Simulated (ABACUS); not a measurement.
**NiO2 under changes of volume**

One of the cells (10.443 Å³/atom); the others are scaled copies at fixed shape and fractional positions:

```
Ni O
1.0
     2.79878    0.00000    0.00000
    -1.39939    2.42382    0.00000
     0.00000    0.00000    4.61827
Ni O
1 2
Direct
  0.00000 0.00000 0.50000
  0.33333 0.66667 0.29396
  0.66667 0.33333 0.70604
```

The cell comes from a database or a generator and needn't be the stable form of this composition.

| Item | Value |
| --- | --- |
| Program | ABACUS 3.10.1 |
| Functional | PBE |
| Potentials or basis | PseudoDojo NC SR 0.4.1 PBE standard |
| Cutoff | 1361 eV |
| Density cutoff | 5442 eV |
| Basis | TZDP LCAO (the cutoffs set its grid) |
| k mesh | 11 × 11 × 6 |
| Occupations | fermi-dirac, width 0.05 eV |
| Spin | collinear spin, ferromagnetic start |
| Starting moments | [1.0, 0.0, 0.0] μB |

| volume (Å³/atom) | energy over the lowest point (meV/atom) | pressure (GPa) | gap on the mesh (eV) | largest force (eV/Å) |
| --- | --- | --- | --- | --- |
| 9.816 | 42.12 | 17.6 | 0.93 | 0.951 |
| 10.025 | 22.63 | 12.4 | 0.91 | 0.623 |
| 10.234 | 9.54 | 7.7 | 0.89 | 0.322 |
| 10.443 | 2.21 | 3.6 | 0.87 | 0.044 |
| 10.652 | 0.00 | -0.1 | 0.85 | 0.212 |
| 10.861 | 2.36 | -3.5 | 0.83 | 0.448 |
| 11.070 | ? | ? | ? | ? |

Problem. What does the run at 11.070 Å³/atom give?

Solution. Energy over the lowest point 8.96 meV/atom; pressure -6.5 GPa; gap on the mesh 0.81 eV; largest force 0.666 eV/Å.

Worked out: A Birch-Murnaghan fit of order 3 (a polynomial in V^(-2/3)) to the other rows has its minimum at 10.64 Å³/atom with B0 = V·E''(V) = 179 GPa and B' = 4.7 at fixed shape and positions, which overstates the stiffness. It gives 8.82 meV/atom at 11.070 Å³/atom, against the run's 8.96, and -dE/dV = -6.4 GPa, against -6.5. 

Energies are extrapolated to zero smearing.

Caveats: the atomic orbitals were generated for these runs and aren't a published set; an odd mesh through Γ misses points on the zone boundary, where band edges often lie; the basis of atomic orbitals isn't converged, which shifts pressures, moduli and gaps.

Timing: 7 timed runs behind this (PBE equation of state; inputs of 3 atoms) needed 41 to 57 s of wall time each (median 47 s), on 4 MPI ranks of Intel Xeon at 2.6 GHz (Ice Lake). Launch command: `OMP_NUM_THREADS=1 mpirun -np 4 abacus > log`. The hosts were shared, so the times are rough.
